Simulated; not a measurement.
# SnO: a stacking-fault curve, part 3 of 3

Aim: for SnO, slide the crystal rigidly across a (1 0 1) plane.

DFT LDA, scalar-relativistic, plane waves, PAW.

## 17. Changing settings: xc pbesol, chi_scale 0.3, lower_state_search standard

Contents of input.yaml:

```yaml
crystal:
  lattice:
    - [-3.802, 0.0, 4.836]
    - [0.0, -3.802, 0.0]
    - [4.1822, 3.4218, 9.1884]
  atoms:
    - { symbol: Sn, position: [0.123225, 0.535775, 0.03975] }
    - { symbol: Sn, position: [0.4898916667, 0.835775, 0.3730833333] }
    - { symbol: Sn, position: [-0.1434416667, 1.135775, 0.7064166667] }
    - { symbol: Sn, position: [-0.001675, 0.342675, 0.38075] }
    - { symbol: Sn, position: [-0.6350083333, 0.642675, 0.7140833333] }
    - { symbol: Sn, position: [0.6316583333, 0.042675, 0.0474166667] }
    - { symbol: O, position: [-0.864225, 0.864225, 0.96025] }
    - { symbol: O, position: [0.4024416667, 0.264225, 0.2935833333] }
    - { symbol: O, position: [-0.2308916667, 0.564225, 0.6269166667] }
    - { symbol: O, position: [0.7191083333, 0.614225, 0.1269166667] }
    - { symbol: O, position: [0.085775, 0.914225, 0.46025] }
    - { symbol: O, position: [-0.5475583333, 1.214225, 0.7935833333] }
basis:
  ecutwfc: 420
kpoints:
  mp_grid: { grid: [6, 9, 4] }
hamiltonian:
  xc: pbesol
scf:
  occupations: { method: gaussian, width: 0.03 }
  initial_density: { chi_scale: 0.3 }
  lower_state_search: standard
output:
  forces: true
  eigenvalues: true
  stress: true
```

Command:

```sh
$ dft run input.yaml --threads 2 --pin off --max-ram 5120MiB --backend cpu --events-out ev --progress --plain --runs-dir out
```

The program printed:

```text
Warning: RAYON_NUM_THREADS=2 ignored (pool sized by the plan → 2); use --threads N
Engine: dft, x86_64-unknown-linux-gnu
Pseudopotentials: kind: paw
Pseudopotential: Sn, paw, valence charge 14, recommended cutoff 420 eV (normal), Sn.paw
Pseudopotential: O, paw, valence charge 6, recommended cutoff 420 eV (normal), O.paw
Functional definition: PBEsol
  exchange = pbesol_x
  correlation = pbesol_c
Crystal: 12 atoms, lattice volume = 209.716 Å³
Basis set: ecut = 420 eV, 4101 PW (Γ), exchange–correlation on 90×54×144 points (8 copies of the dense FFT grid, shifted against one another)
Bands: 72, of which v1, the nominal top of the filled ones, is band 60 counted from 1 (59 counted from 0)
Symmetry: 1 space group operations
Space group: P1 (ITA 1), of the structure as read, at distance tolerance 5.9e-5 Å
k-points: 110 of 216 (time reversal used)
Non-local potential: Sn, projectors of the file, l = 0: 2, l = 1: 2, l = 2: 2, l = 3: 2
Non-local potential: O, projectors of the file, l = 0: 2, l = 1: 2, l = 2: 1
PAW form: soft (Blöchl's): semilocal exchange-correlation on the pseudo side does not see the compensation charge
PAW frozen core: Sn, regenerated for the run's functional, and the local potential with it (the file was generated under x = pbe(κ = 0.804, μ = 0.2195149727645171), c = pbe(β = 0.06672455060314922))
PAW frozen core: O, regenerated for the run's functional, and the local potential with it (the file was generated under x = pbe(κ = 0.804, μ = 0.2195149727645171), c = pbe(β = 0.06672455060314922))
PAW one-centre angular grid: Sn, 590 points (default); XC on 64 Gauss nodes
PAW one-centre angular grid: O, 110 points (default); XC on 64 Gauss nodes
Initial density: superposition of atomic densities (chi_scale 0.3, normalization cell, long waves kept (reshape's long-wave potential 0.46 eV rms))
Initial wavefunctions: pseudopotential atomic-orbital guess
Functional: x = pbesol(κ = 0.804, μ = 0.12345679012345678), c = pbesol(β = 0.046)
SCF iter   1: F=—  HF=-39159.212699 eV  |F-HF|=—  |Δ(HF+E_count)|=         —  Δρ=4.18e-1  dr2=5.77e2  ethr=3.10e-3  ⟨swp⟩=8.1  Hψ=36024  notcnv=0  defer=14
preconditioner: auto → Kerker (q_TF=auto, 2.486 Å⁻¹)  [metal: Δε(μ)=0.011 eV  Ē_g=9.261 eV  σ=0.030 eV  W_gap=0.21  n_scr=54 (ndim 8)  ℏωp=19.9 eV  f_vac=0.000  D(μ)=4.09/eV (n_scr^D=20)]
SCF iter   2: F=—  HF=-39074.586606 eV  |F-HF|=—  |Δ(HF+E_count)|=    8.46e1  Δρ=1.07e-1  dr2=5.15e1  ethr=3.10e-3  ⟨swp⟩=5.0  Hψ=21961  notcnv=0  defer=590
SCF iter   3: F=—  HF=-39065.107812 eV  |F-HF|=—  |Δ(HF+E_count)|=    9.48e0  Δρ=3.89e-2  dr2=8.67e0  ethr=3.10e-3  ⟨swp⟩=4.6  Hψ=20891  notcnv=0  defer=604
SCF iter   4: F=—  HF=-39062.094990 eV  |F-HF|=—  |Δ(HF+E_count)|=    3.01e0  Δρ=1.41e-2  dr2=8.17e-1  ethr=3.10e-3  ⟨swp⟩=4.5  Hψ=17220  notcnv=0  defer=609
SCF iter   5: F=—  HF=-39061.948193 eV  |F-HF|=—  |Δ(HF+E_count)|=   1.47e-1  Δρ=5.18e-3  dr2=1.33e-1  ethr=6.81e-4  ⟨swp⟩=3.9  Hψ=10495  notcnv=0  defer=608
SCF iter   6: F=—  HF=-39061.934411 eV  |F-HF|=—  |Δ(HF+E_count)|=   1.38e-2  Δρ=1.67e-3  dr2=2.02e-2  ethr=1.11e-4  ⟨swp⟩=4.2  Hψ=10527  notcnv=0  defer=608
SCF iter   7: F=—  HF=-39061.932561 eV  |F-HF|=—  |Δ(HF+E_count)|=   1.85e-3  Δρ=7.74e-4  dr2=4.66e-3  ethr=1.69e-5  ⟨swp⟩=3.6  Hψ=14691  notcnv=0  defer=284
automatic band count: iteration 7 solves 69 bands in place of 72: the levels show a gap, and the empty bands left out lie too high to hold charge; the band table lists the bands solved (type scf.n_extra_bands for more)
SCF iter   8: F=—  HF=-39061.931964 eV  |F-HF|=—  |Δ(HF+E_count)|=   5.97e-4  Δρ=3.69e-4  dr2=1.49e-3  ethr=3.88e-6  ⟨swp⟩=3.0  Hψ=13974  notcnv=0  defer=282
SCF iter   9: F=—  HF=-39061.931728 eV  |F-HF|=—  |Δ(HF+E_count)|=   2.36e-4  Δρ=2.00e-4  dr2=5.28e-4  ethr=1.24e-6  ⟨swp⟩=2.3  Hψ=8234  notcnv=0  defer=283
SCF iter  10: F=—  HF=-39061.931638 eV  |F-HF|=—  |Δ(HF+E_count)|=   8.99e-5  Δρ=8.35e-5  dr2=3.70e-5  ethr=4.40e-7  ⟨swp⟩=2.0  Hψ=8848  notcnv=0  defer=282
SCF iter  11: F=—  HF=-39061.931666 eV  |F-HF|=—  |Δ(HF+E_count)|=   2.84e-5  Δρ=2.91e-5  dr2=4.02e-6  ethr=3.09e-8  ⟨swp⟩=2.0  Hψ=9856  notcnv=0  defer=282
SCF iter  12: F=—  HF=-39061.931667 eV  |F-HF|=—  |Δ(HF+E_count)|=   9.44e-8  Δρ=1.13e-5  dr2=5.06e-7  ethr=3.35e-9  ⟨swp⟩=2.2  Hψ=10884  notcnv=0  defer=282
SCF iter  13: F=—  HF=-39061.931667 eV  |F-HF|=—  |Δ(HF+E_count)|=   2.49e-8  Δρ=4.84e-6  dr2=1.16e-7  ethr=8.33e-11  ⟨swp⟩=15.8  Hψ=43523  notcnv=0
SCF iter  14: F=-39061.931667 eV  HF=-39061.931667 eV  |F-HF|=1.77e-8  |Δ(HF+E_count)|=   1.77e-8  Δρ=1.79e-6  dr2=2.52e-8  ethr=8.33e-11  ⟨swp⟩=4.6  Hψ=24143  notcnv=0
SCF 1 converged in 14 iterations: F = -39061.931667 eV  dr2 = 2.52e-8
SCF converged after 14 iterations
Free energy (F): -39061.931667 eV
Harris-Foulkes:  -39061.931667 eV  (|F-HF|=1.77e-8)
Internal energy: -39061.931667 eV  (E = F + TS)
E sigma→0 (E₀):  -39061.931667 eV
Fermi energy:    9.832619 eV
--- Per-component energies (eV) ---
  E_band       = -566.922770
  E_kinetic    = 2175.610364
  E_local      = -7971.512359  (includes V_loc(G=0)·N_el)
  E_nonlocal   = 110.516338
  E_hartree    = 4302.774247
  E_xc         = -2713.844913
  E_vxc        = -1143.727678  (∫ρ·V_xc dr)
  E_paw        = -25306.127734  (= ΣΔE_a)
  E_vpaw       = -2343.372705  (= ΣTr[D̂ρ^β])
  E_aug_tail   = 0.014468  (compensation charges beyond the density's cutoff)
  E_ewald      = -9661.282844
  E_core_change = 1.920766  (= ΣΔE_core)
  E_smearing   = -0.000000  (= −TS)
  E_closure    = 0.000000  (closes the sum)
  Σ components = -39061.931667   (vs F -39061.931667, Δ=0.00e0)
--- Forces (eV/Å), atoms counted from 1 ---
  atom   1  Sn     1.97924226     9.58814082     5.86428000
  atom   2  Sn     0.20609929     0.01431853     0.26904299
  atom   3  Sn     0.18999236    -0.04113712    -0.28215430
  atom   4  Sn     0.10711613    -0.00325410    -0.25806944
  atom   5  Sn    -0.28516110    -0.22499544     0.08209489
  atom   6  Sn     0.58732464    -0.00011985    -0.11275206
  atom   7  O     -1.98914100    -9.58509062    -5.39957441
  atom   8  O     -0.31878683     0.05703352    -0.23875502
  atom   9  O     -0.08847351    -0.06620631     0.12241111
  atom  10  O     -0.48286117     0.34687919     0.00709385
  atom  11  O      0.00804560     0.07533450     0.17253570
  atom  12  O      0.08659507    -0.16086324    -0.22618395
  max |Σ_I F_I| component: 3.99e-5 eV/Å
--- Stress (GPa, compression-positive) ---
        0.149845       4.380413       1.690641
        4.380413      11.079480       5.517024
        1.690641       5.517024       2.884849
  P = ⅓ Tr σ = 4.7047 GPa (47.047 kbar)
--- Band table (eV; the first three rows and the last of 110) ---
  k-point 0: bands = ["-13.3272", "-12.2681", "-12.1203", "-12.0362", "-11.9955", "-11.9672", "-11.9440", "-11.8840", "-11.7775", "-11.6979", "-11.6255", "-11.6113", "-11.5949", "-11.5911", "-11.5803", "-11.5713", "-11.5666", "-11.5634", "-11.5416", "-11.5355", "-11.5080", "-11.4858", "-11.4816", "-11.4720", "-11.4694", "-11.4574", "-11.4363", "-11.4281", "-11.4134", "-11.4009", "-10.2097", "-9.5078", "-9.2131", "-8.2220", "-8.0308", "-7.4477", "1.3692", "1.5876", "2.2115", "3.0074", "3.1387", "3.2960", "3.5722", "3.7721", "3.8472", "4.0944", "4.3124", "4.3813", "5.1082", "5.2623", "5.4053", "5.8940", "6.3435", "6.5642", "6.7317", "7.2831", "7.5961", "8.3525", "8.6855", "9.6554", "11.1913", "11.6561", "11.8465", "12.6903", "13.0048", "13.8709", "14.0054", "14.3922", "14.4687"]
  k-point 1: bands = ["-13.3272", "-12.2680", "-12.1221", "-12.0362", "-11.9948", "-11.9665", "-11.9442", "-11.8823", "-11.7791", "-11.6930", "-11.6256", "-11.6112", "-11.5968", "-11.5922", "-11.5808", "-11.5714", "-11.5668", "-11.5605", "-11.5434", "-11.5312", "-11.5081", "-11.4903", "-11.4814", "-11.4727", "-11.4705", "-11.4575", "-11.4364", "-11.4289", "-11.4118", "-11.4029", "-10.1748", "-9.6554", "-9.0212", "-8.4102", "-7.8999", "-7.4679", "1.3755", "1.7753", "1.9689", "2.7688", "3.2036", "3.5136", "3.6137", "3.6985", "3.9361", "4.0391", "4.3314", "4.5919", "4.7969", "5.2459", "5.6551", "5.9706", "6.2900", "6.5108", "6.5962", "6.8697", "7.9381", "8.2860", "8.9429", "9.6592", "11.2305", "11.8066", "11.9753", "12.5742", "12.8580", "13.2334", "14.0053", "14.4207", "14.6114"]
  k-point 2: bands = ["-13.3272", "-12.2680", "-12.1238", "-12.0361", "-11.9941", "-11.9658", "-11.9444", "-11.8807", "-11.7807", "-11.6878", "-11.6257", "-11.6115", "-11.5991", "-11.5926", "-11.5812", "-11.5711", "-11.5671", "-11.5583", "-11.5449", "-11.5250", "-11.5079", "-11.4979", "-11.4817", "-11.4734", "-11.4707", "-11.4577", "-11.4365", "-11.4296", "-11.4106", "-11.4045", "-10.1286", "-9.7667", "-8.7831", "-8.6400", "-7.8158", "-7.4933", "1.4604", "1.6766", "2.2062", "2.3186", "3.1761", "3.6277", "3.6954", "3.7987", "3.9919", "4.1394", "4.2918", "4.4547", "4.9279", "5.0986", "5.8397", "6.0223", "6.2256", "6.3308", "6.5376", "6.7001", "8.0161", "8.3370", "9.1754", "9.6449", "11.2670", "12.1774", "12.2492", "12.3854", "12.5187", "12.6245", "13.9915", "14.3529", "14.8090"]
  k-point 109: bands = ["-13.1932", "-12.2901", "-12.1708", "-12.0296", "-11.9976", "-11.9631", "-11.9529", "-11.9318", "-11.8076", "-11.7897", "-11.6874", "-11.6318", "-11.5943", "-11.5891", "-11.5599", "-11.5546", "-11.5469", "-11.5364", "-11.5283", "-11.5075", "-11.4994", "-11.4930", "-11.4807", "-11.4733", "-11.4584", "-11.4448", "-11.4361", "-11.4132", "-11.3904", "-11.3888", "-9.1467", "-8.8511", "-8.6860", "-8.5254", "-8.3688", "-8.0854", "0.6911", "0.8974", "1.1727", "1.5014", "1.7304", "2.3763", "3.8615", "4.0912", "4.3565", "4.4411", "4.6234", "4.8437", "4.9762", "5.6272", "6.2230", "6.4406", "6.9574", "7.0913", "7.2648", "7.5998", "7.7734", "8.0093", "8.1630", "8.7122", "10.2627", "10.6524", "11.5188", "11.6654", "12.1527", "12.8796", "13.9564", "14.1115", "14.2715"]
```

Run time: 40 s. Hardware: 2 threads of AMD EPYC 9R45 (Zen 5), shared host; peak memory 1.3 GiB.

| run | ending | energy change | pressure (GPa) | gap (eV) | force (eV/Å) | cycles | time |
| --- | --- | --- | --- | --- | --- | --- | --- |
| step 16 | converged | - | 1.9 | 0.32 | 11.01 | 9 | 26 s |
| variant | converged | not comparable | 4.7 | 0.24 | 11.41 | 14 | 40 s |

After a change of functional the difference of the totals has no physical meaning; the pressure goes from 1.9 to 4.7 GPa, the gap on the mesh goes from 0.32 to 0.24 eV and the largest force goes from 11.01 to 11.41 eV/Å. The search for lower states changed too. Cost: 14 SCF cycles against 9, 40 s against 26 s.

## 18. All points together

All points in order; energies are free energies above the reference cell:

| f | γ (mJ/m²) | shear traction (GPa) | gap on the mesh (eV) |
| --- | --- | --- | --- |
| 0.000 | 0 | 0.0 | 0.24 |
| 0.100 | 1818 | 63.4 | 0.00 |
| 0.200 | 9645 | 113.3 | 0.00 |
| 0.300 | 9722 | -102.1 | 0.00 |
| 0.400 | 3236 | -48.7 | 0.00 |
| 0.500 | 1900 | 0.3 | 0.00 |
| 0.600 | 2829 | 33.4 | 0.00 |
| 0.700 | 8179 | 93.5 | 0.03 |
| 0.800 | 8342 | -99.3 | 0.33 |
| 0.900 | 1560 | -53.5 | 0.32 |

Where the gap reads zero, the mesh chosen for the insulator is on the coarse side.

## 19. Summary of results

What follows sums up all 3 parts.

| quantity | value |
| --- | --- |
| highest fault energy sampled | 9722 mJ/m² at f = 0.300 |
| largest shear traction sampled | 113.3 GPa |
| step 6, run with ecutwfc 22.0 Ry, xc_grid 2, xc r2scan (against step 5) | converged; the pressure goes from 1.4 to 4.0 GPa; the largest force goes from 9.81 to 10.61 eV/Å |
| step 9, run with preconditioner none (against step 8) | 0.0 meV/atom |
| step 11, run with ecutwfc 44.1 Ry, xc rpbe, occupations.method tetrahedron, width left out (against step 10) | converged; the pressure goes from 2.7 to 12.4 GPa; the largest force goes from 12.22 to 12.93 eV/Å |
| step 15, run with ecutrho_ratio 4, n_extra_bands 16 (against step 14) | 0.0 meV/atom |
| step 17, run with xc pbesol, chi_scale 0.3, lower_state_search standard (against step 16) | converged; the pressure goes from 1.9 to 4.7 GPa; the gap on the mesh goes from 0.32 to 0.24 eV |

In words: Of the points run, the one at f = 0.300 is highest, 9722 mJ/m². A dip at f = 0.500 (1900 mJ/m²) marks a possible metastable fault. The values are for rigid blocks: relaxation normal to the plane would bring them down. The gap on the mesh, 0.24 eV at the start, reads zero at f = 0.100. Where forces pass 15 eV/Å atoms stand far too close, the PAW spheres overlap strongly and those numbers are rough.

Spin-orbit coupling is left out, though the cell holds Sn; it can move the gap.
